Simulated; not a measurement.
# C₃H₆BI: one molecule under many settings, part 2 of 2

Gaussian basis; the settings change from run to run.

## 7. CAM-B3LYP/def2-mTZVPP

Options: multiplicity 3, atoms shaken by 0.08 Å, the search for lower states set to full.

in.yaml

```yaml
crystal:
  periodic: [false, false, false]
  atoms:
    - {symbol: C, position_ang: [-1.766299, -0.535004, 0.871968]}
    - {symbol: C, position_ang: [-0.747787, -0.647235, -0.005053]}
    - {symbol: B, position_ang: [0.449649, 0.520509, 0.164279]}
    - {symbol: C, position_ang: [1.674788, 0.289075, -0.600049]}
    - {symbol: I, position_ang: [0.806231, 1.427751, -2.369669]}
    - {symbol: H, position_ang: [-1.963205, 0.126406, 1.848862]}
    - {symbol: H, position_ang: [-2.567126, -1.465749, 0.902703]}
    - {symbol: H, position_ang: [-0.496672, -1.514257, -0.552746]}
    - {symbol: H, position_ang: [0.259959, 1.495452, 0.810470]}
    - {symbol: H, position_ang: [2.480353, 0.883212, -0.373276]}
    - {symbol: H, position_ang: [1.970047, -0.526651, -1.114674]}
basis:
  gaussian: {orbitals: def2-mTZVPP}
magnetization: {spin_polarized: true, initial_magnetization: 2}
hamiltonian: {xc: {name: CAM-B3LYP}}
scf: {lower_state_search: full}
output: {forces: true}
```

Command:

```console
$ dft run in.yaml --threads 4 --pin off --events-out ev --progress --plain --max-ram 10444MiB
```

Log:

```text
Functional definition: CAM-B3LYP
  name "CAM-B3LYP"
  cite "Yanai, Tew & Handy, Chem. Phys. Lett. 393, 51 (2004) doi:10.1016/j.cplett.2004.06.011"
  cite "Iikura, Tsuneda, Yanai & Hirao, J. Chem. Phys. 115, 3540 (2001) doi:10.1063/1.1383587"
  cite "Becke, Phys. Rev. A 38, 3098 (1988) doi:10.1103/PhysRevA.38.3098"
  cite "Lee, Yang & Parr, Phys. Rev. B 37, 785 (1988) doi:10.1103/PhysRevB.37.785"
  cite "Vosko, Wilk & Nusair, Can. J. Phys. 58, 1200 (1980) doi:10.1139/p80-159"
  parameter alpha = 0.19
  parameter beta = 0.46
  parameter omega = 0.33/bohr
  parameter ac = 0.81
  # Exact exchange under (alpha + beta erf(omega r))/r, Becke's under what is left of 1/r.
  exchange = (1 - alpha - beta)*b88_x + beta*b88_x_sr(omega) + alpha*exact_x + beta*exact_x_lr(omega)
  correlation = (1 - ac)*vwn5_c + ac*lyp_c
1325 factors; integrals over basis functions are off by at most 1.3e-3 eV
380 factors; integrals over basis functions are off by at most 2.3e-5 eV
mean field evaluation 1: about -11963.7734 eV, gradient 4.7e1 eV
mean field evaluation 2: about -11964.0051 eV, gradient 4.7e1 eV
mean field evaluation 4: about -11975.4420 eV, gradient 1.2e1 eV
mean field evaluation 8: about -11976.8138 eV, gradient 1.0e0 eV
mean field evaluation 16: about -11976.8940 eV, gradient 1.5e-1 eV
mean field evaluation 32: about -11976.9273 eV, gradient 1.5e-3 eV
mean field evaluation 64: about -11964.4835 eV, gradient 3.2e1 eV
mean field evaluation 96: about -11975.3345 eV, gradient 2.1e0 eV
mean field evaluation 128: about -11976.8847 eV, gradient 1.4e-1 eV
mean field evaluation 160: about -11976.9187 eV, gradient 9.2e-1 eV
mean field evaluation 192: about -11976.6169 eV, gradient 4.8e-1 eV
mean field -11976.92727772 eV, -440.1439592034 hartree, gradient 8.6e-6 eV, S^2 2.013816; 13 other end points of the search recorded, 0 dependent functions left out
the calculation of the forces begins
reference -11976.92741193 eV, -440.1439641355 hartree; 28, 26 occupied and 114, 116 virtual orbitals, 1325 factors
Total energy: -11976.92741193 eV, -440.1439641355 hartree
Atom 0 at    -1.766299    -0.535004     0.871968 Å, force    -2.769937    -3.139064     1.804509 eV/Å
Atom 1 at    -0.747787    -0.647235    -0.005053 Å, force     1.705899     4.294312     2.661387 eV/Å
Atom 2 at     0.449649     0.520509     0.164279 Å, force    -2.238955    -2.669614     0.628011 eV/Å
Atom 3 at     1.674788     0.289075    -0.600049 Å, force    -0.313322     0.094469     2.961436 eV/Å
Atom 4 at     0.806231     1.427751    -2.369669 Å, force    -1.222764     1.981131    -3.472014 eV/Å
Atom 5 at    -1.963205     0.126406     1.848862 Å, force     0.903288    -0.799445    -2.954806 eV/Å
Atom 6 at    -2.567126    -1.465749     0.902703 Å, force     1.873414     2.388693    -0.072420 eV/Å
Atom 7 at    -0.496672    -1.514257    -0.552746 Å, force    -0.568531    -0.909696    -0.866987 eV/Å
Atom 8 at     0.259959     1.495452     0.810470 Å, force    -0.073004     0.080555     0.101920 eV/Å
Atom 9 at     2.480353     0.883212    -0.373276 Å, force     2.090780     1.615235     0.578543 eV/Å
Atom 10 at     1.970047    -0.526651    -1.114674 Å, force     0.613132    -2.936576    -1.369580 eV/Å
Dipole moment:     0.139718    -0.024267    -0.170261 e Å
```

Wall time 19 s (4 threads of Intel Xeon Platinum 8488C, shared host); peak memory 0.72 GiB.

Largest force 5.332 eV/Å, dipole 1.06 D, ⟨S²⟩ 2.014.

## 8. wB97/x2c-TZVPPall

This run has unrestricted orbitals, a grid of angular degree 23.

in.yaml

```yaml
crystal:
  periodic: [false, false, false]
  atoms:
    - {symbol: C, position_ang: [-1.728181, -0.666518, 1.004317]}
    - {symbol: C, position_ang: [-0.699184, -0.665480, 0.152937]}
    - {symbol: B, position_ang: [0.366715, 0.449104, 0.181851]}
    - {symbol: C, position_ang: [1.665625, 0.369914, -0.673348]}
    - {symbol: I, position_ang: [0.701717, 1.503858, -2.251881]}
    - {symbol: H, position_ang: [-1.867725, 0.149097, 1.708039]}
    - {symbol: H, position_ang: [-2.461344, -1.467456, 1.040180]}
    - {symbol: H, position_ang: [-0.607946, -1.507141, -0.534024]}
    - {symbol: H, position_ang: [0.217519, 1.395205, 0.902035]}
    - {symbol: H, position_ang: [2.529915, 0.960042, -0.384140]}
    - {symbol: H, position_ang: [1.948389, -0.577724, -1.125364]}
basis:
  gaussian: {orbitals: x2c-TZVPPall, final_grid: {core_spheres: 8, valence_spheres: 7, degree: 23}}
magnetization: {spin_polarized: true, initial_magnetization: 0}
hamiltonian: {xc: {name: wB97}}
output: {forces: true}
```

The command is unchanged.

Log (excerpt; [...] marks lines left out):

```text
Functional definition: wB97
  name "wB97"
  cite "Chai & Head-Gordon, J. Chem. Phys. 128, 084106 (2008) doi:10.1063/1.2834918"
  cite "Becke, J. Chem. Phys. 107, 8554 (1997) doi:10.1063/1.475007"
[...]
  # The coefficients of nought are those of the uniform gas.
[...]
      + integral(e_c_pw_opposite_spin*poly(b97_u_opposite, 1, cos1, cos2, cos3, cos4))
1555 factors; their error is unknown
459 factors; integrals over basis functions are off by at most 2.1e-5 eV
[...]
mean field -197535.32227109 eV, -7259.2891992120 hartree, gradient 5.9e-5 eV, S^2 0.000000; 0 other end points of the search recorded, 0 dependent functions left out
[...]
reference -197535.32225972 eV, -7259.2891987943 hartree; 41, 41 occupied and 227, 227 virtual orbitals, 1555 factors
Total energy: -197535.32225972 eV, -7259.2891987943 hartree
Relativity: scalar
[...]
Atom 1 at    -0.699184    -0.665480     0.152937 Å, force    -0.287406    -0.231476     0.046865 eV/Å
Atom 2 at     0.366715     0.449104     0.181851 Å, force     0.149120     0.102868     0.275214 eV/Å
Atom 3 at     1.665625     0.369914    -0.673348 Å, force    -0.044875     0.205022    -0.366245 eV/Å
Atom 4 at     0.701717     1.503858    -2.251881 Å, force     0.147439    -0.053803    -0.009957 eV/Å
Atom 5 at    -1.867725     0.149097     1.708039 Å, force     0.000761     0.020205     0.017999 eV/Å
Atom 6 at    -2.461344    -1.467456     1.040180 Å, force    -0.008842    -0.015091    -0.009670 eV/Å
Atom 7 at    -0.607946    -1.507141    -0.534024 Å, force    -0.002409    -0.012653    -0.009716 eV/Å
Atom 8 at     0.217519     1.395205     0.902035 Å, force    -0.015177     0.016755     0.015286 eV/Å
Atom 9 at     2.529915     0.960042    -0.384140 Å, force    -0.008268    -0.028560     0.041420 eV/Å
Atom 10 at     1.948389    -0.577724    -1.125364 Å, force    -0.012095    -0.011963     0.055095 eV/Å
Dipole moment:     0.095528    -0.186101     0.069283 e Å
```

Run time: 7 s. Hardware: 4 threads of Intel Xeon Platinum 8488C, shared host; peak memory 0.8 GiB.

Largest force 0.422 eV/Å, dipole 1.06 D, ⟨S²⟩ 0.000.

## 9. PBEsol/def2-mTZVP

Set apart from the defaults: a grid of angular degree 47.

in.yaml, as its differences from that of step 8:

```diff
@@ -15,5 +15,3 @@
 basis:
-  gaussian: {orbitals: x2c-TZVPPall, final_grid: {core_spheres: 8, valence_spheres: 7, degree: 23}}
-magnetization: {spin_polarized: true, initial_magnetization: 0}
-hamiltonian: {xc: {name: wB97}}
-output: {forces: true}
+  gaussian: {orbitals: def2-mTZVP, final_grid: {core_spheres: 20, valence_spheres: 16, degree: 47}}
+hamiltonian: {xc: {name: PBEsol}}
```

Launched as before.

Log:

```text
Functional definition: PBEsol
  name "PBEsol"
  cite "Perdew et al., Phys. Rev. Lett. 100, 136406 (2008) doi:10.1103/PhysRevLett.100.136406"
  cite "Perdew, Burke & Ernzerhof, Phys. Rev. Lett. 77, 3865 (1996) doi:10.1103/PhysRevLett.77.3865"
  parent pbesol
  exchange = pbesol_x
  correlation = pbesol_c
1303 factors; their error is unknown
mean field evaluation 1: about -11914.5969 eV, gradient 1.1e2 eV
mean field evaluation 2: about -11281.7423 eV, gradient 3.5e2 eV
mean field evaluation 4: about -11943.5352 eV, gradient 5.4e1 eV
mean field evaluation 8: about -11952.6420 eV, gradient 5.9e-1 eV
mean field evaluation 16: about -11952.5879 eV, gradient 1.0e-3 eV
mean field -11952.58793959 eV, -439.2495050247 hartree, gradient 3.9e-5 eV, S^2 0.000000; 0 other end points of the search recorded, 0 dependent functions left out
reference -11952.58798314 eV, -439.2495066252 hartree; 27, 27 occupied and 103, 103 virtual orbitals, 1303 factors
Total energy: -11952.58798314 eV, -439.2495066252 hartree
```

It took 1.3 s on 4 threads of Intel Xeon Platinum 8488C, shared host.

## 10. The runs in one table

```
                level  charge  multiplicity               geometry  functions  energy (eV)     time
     SPW92/def2-TZVPD       0             1                relaxed        261   -11937.459    1.2 s
       wB97X/def2-SVP       0             1                relaxed        112   -11982.598     11 s
   HSE06/x2c-TZVPPall       0             1                relaxed        268  -197504.179    5.5 s
     PBE/ANO-RCC-VTZP       0             1                relaxed        272  -197496.581    6.5 s
  B2PLYP/ANO-RCC-VTZP      -1             2  relaxed, point charge        272  -197492.466  1.7 min
CAM-B3LYP/def2-mTZVPP       0             3                 shaken        142   -11976.927     19 s
    wB97/x2c-TZVPPall       0             1                relaxed        268  -197535.322      7 s
    PBEsol/def2-mTZVP       0             1                relaxed        130   -11952.588    1.3 s
```

## 11. Summary of results

What follows sums up all 2 parts.

| quantity | value |
| --- | --- |
| runs | 8 |
| quickest | SPW92/def2-TZVPD, 1.2 s |
| slowest | B2PLYP/ANO-RCC-VTZP, 1.7 min |
| spread of total energies, same state and geometry | 185597.9 eV |
| dipole, same state and geometry | 0.95 to 1.06 D |

What this shows: Run time spans a factor of 81, from SPW92/def2-TZVPD to B2PLYP/ANO-RCC-VTZP. The jobs differ in tasks and options as well as level. The totals spread over 185598 eV; they can't be compared across methods or bases. Some of these runs are scalar-relativistic and others not, which shifts the totals of all-electron atoms past neon by several eV an atom and more; core potentials, where a basis has them, take the core out of the total altogether. At the PBE0-D4/def2-TZVP geometry and in the same state, the sound runs without point charges leave forces up to 0.44 eV/Å (PBE/ANO-RCC-VTZP). At that geometry and state the dipole changes by 11 % between the lowest and highest value.
